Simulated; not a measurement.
# C₂H₂ClGe radical: reading failed and doubtful runs

3 inputs were typed for C₂H₂ClGe radical. Each is run as it stands; the log then has to tell whether the result can be used.

Program: an electronic-structure code, Gaussian basis. Level of theory: the settings change from run to run. These are calculated values, not measurements.

**1. The molecule**

The geometry comes from an earlier relaxation with PBE0-D4 in a triple-zeta def2 set; it is a stationary point.

SMILES `[C]#[C][GeH2][Cl]`, 6 atoms, charge 0, spin multiplicity 2.

Atoms are counted from 1 here; the program's logs count them from 0.

Bond lengths: C1–C2 1.211 Å, C2–Ge3 1.897 Å, Ge3–Cl4 2.146 Å, Ge3–H5 1.529 Å, Ge3–H6 1.529 Å. Angles: C1–C2–Ge3 178.1°, C2–Ge3–Cl4 107.6°, C2–Ge3–H5 109.7°, C2–Ge3–H6 109.7°, Cl4–Ge3–H5 107.8°, Cl4–Ge3–H6 107.8°, H5–Ge3–H6 114.0°.

Coordinates:

```
C     0.7046   -2.2307    1.0523
C     0.4034   -1.1659    0.5607
Ge   -0.0125    0.5250   -0.1909
Cl   -1.9550    0.3747   -1.0895
H     0.9904    0.8574   -1.2956
H    -0.0888    1.5755    0.9169
```

**2. Attempt 1**

File in.yaml:

```yaml
crystal:
  periodic: [true, true, true]
  atoms:
    - {symbol: C, position_ang: [0.704602, -2.230657, 1.052315]}
    - {symbol: C, position_ang: [0.403414, -1.165889, 0.560656]}
    - {symbol: Ge, position_ang: [-0.012462, 0.525018, -0.190877]}
    - {symbol: Cl, position_ang: [-1.955038, 0.374722, -1.089535]}
    - {symbol: H, position_ang: [0.990382, 0.857407, -1.295569]}
    - {symbol: H, position_ang: [-0.088798, 1.575499, 0.916910]}
basis:
  gaussian: {orbitals: cc-pVTZ-DK}
magnetization: {spin_polarized: true, initial_magnetization: 1}
hamiltonian: {xc: {name: revPBE0}}
```

Run with:

```console
$ dft run in.yaml --threads 4 --pin off --events-out ev --progress --plain --max-ram 10444MiB
```

Standard output:

```text
Error: YAML parse error: error: line 2 column 3: crystal: missing field `lattice` (a structure is typed as `lattice` and `atoms`, a molecule's as `atoms` in Å alone, or read from a run's directory, `checkpoint`)
 --> <input>:2:3
  |
1 | crystal:
2 |   periodic: [true, true, true]
  |   ^ crystal: missing field `lattice` (a structure is typed as `lattice` and `atoms`, a molecule's as `atoms` in Å alone, or read from a run's directory, `checkpoint`)
3 |   atoms:
4 |     - {symbol: C, position_ang: [0.704602, -2.230657, 1.052315]}
  |
```

Wall time 0.05 s (4 threads of Arm Neoverse V1, shared host).

What is wrong: The program refused the input. The molecule is marked periodic without a cell. To mend it, set periodic to false, or give a lattice.

**3. Attempt 2**

File in.yaml:

```yaml
crystal:
  periodic: [false, false, false]
  atoms:
    - {symbol: C, position_ang: [0.704602, -2.230657, 1.052315]}
    - {symbol: C, position_ang: [0.403414, -1.165889, 0.560656]}
    - {symbol: Ge, position_ang: [-0.012462, 0.525018, -0.190877]}
    - {symbol: Cl, position_ang: [-1.955038, 0.374722, -1.089535]}
    - {symbol: H, position_ang: [0.990382, 0.857407, -1.295569]}
    - {symbol: H, position_ang: [-0.088798, 1.575499, 0.916910]}
basis:
  gaussian: {orbitals: cc-pVTZ}
total_charge: -3
hamiltonian: {xc: {name: wB97X}}
```

The command is unchanged.

Standard output, cut to the lines that bear on the results:

```text
Functional definition: wB97X
  name "wB97X"
  cite "Chai & Head-Gordon, J. Chem. Phys. 128, 084106 (2008) doi:10.1063/1.2834918"
  cite "Becke, J. Chem. Phys. 107, 8554 (1997) doi:10.1063/1.475007"
[...]
  # The coefficients of nought are those of the uniform gas.
[...]
      + exact_x_lr(omega)
[...]
      + integral(e_c_pw_opposite_spin*poly(b97_u_opposite, 1, cos1, cos2, cos3, cos4))
1140 factors; their error is unknown
229 factors; integrals over basis functions are off by at most 3.4e-5 eV
[...]
mean field -71133.01385267 eV, -2614.0900433970 hartree, gradient 7.7e-5 eV, S^2 0.000000; 0 other end points of the search recorded, 0 dependent functions left out
reference -71133.01382439 eV, -2614.0900423580 hartree; 33, 33 occupied and 132, 132 virtual orbitals, 1140 factors
Total energy: -71133.01382439 eV, -2614.0900423580 hartree
```

It took 6 s on 4 threads of Arm Neoverse V1, shared host; peak memory 0.5 GiB.

Diagnosis: The run converged, but a converged run isn't a right one. The charge is far from anything that the molecule holds. It asks for charge -3; the species has 0. Its energy belongs to another ion. To mend it, type the charge that the molecule really has.

**4. Attempt 3**

File in.yaml:

```yaml
crystal:
  periodic: [false, false, false]
  atoms:
    - {symbol: C, position_ang: [0.704602, -2.230657, 1.052315]}
    - {symbol: C, position_ang: [0.403414, -1.165889, 0.560656]}
    - {symbol: Ge, position_ang: [-0.012462, 0.525018, -0.190877]}
    - {symbol: Cl, position_ang: [-1.955038, 0.374722, -1.089535]}
    - {symbol: H, position_ang: [0.990382, 0.857407, -1.295569]}
    - {symbol: H, position_ang: [-0.088798, 1.575499, 0.916910]}
basis:
  gaussian: {orbitals: pcseg-2}
total_charge: -1
magnetization: {spin_polarized: true, initial_magnetization: 1}
hamiltonian: {xc: {name: B3LYP}}
scf: {lower_state_search: full}
```

Launched as before.

Standard output:

```text
Error: a molecule whose nuclei and cores have a total charge of 63 cannot have a net charge of -1 together with 1 unpaired electrons
```

Wall time 0.05 s (4 threads of Arm Neoverse V1, shared host).

Diagnosis: Refused before any calculation. The number of unpaired electrons doesn't fit the electron count. To mend it, make charge and initial_magnetization agree: an even electron count takes an even number of unpaired electrons.

**5. Summary**

| attempt | level | ended | cause | time |
| --- | --- | --- | --- | --- |
| 1 | revPBE0/cc-pVTZ-DK | refused | the molecule is marked periodic without a cell | 0.05 s |
| 2 | wB97X/cc-pVTZ | converged | the charge is far from anything that the molecule holds | 6 s |
| 3 | B3LYP/pcseg-2 | refused | the number of unpaired electrons doesn't fit the electron count | 0.05 s |

**Reading.** 2 refused, 1 converged. A refusal costs next to no computing time. The dangerous case is the input that converges on a wrong geometry, charge, spin, basis or grid: often only a look at the input shows it.
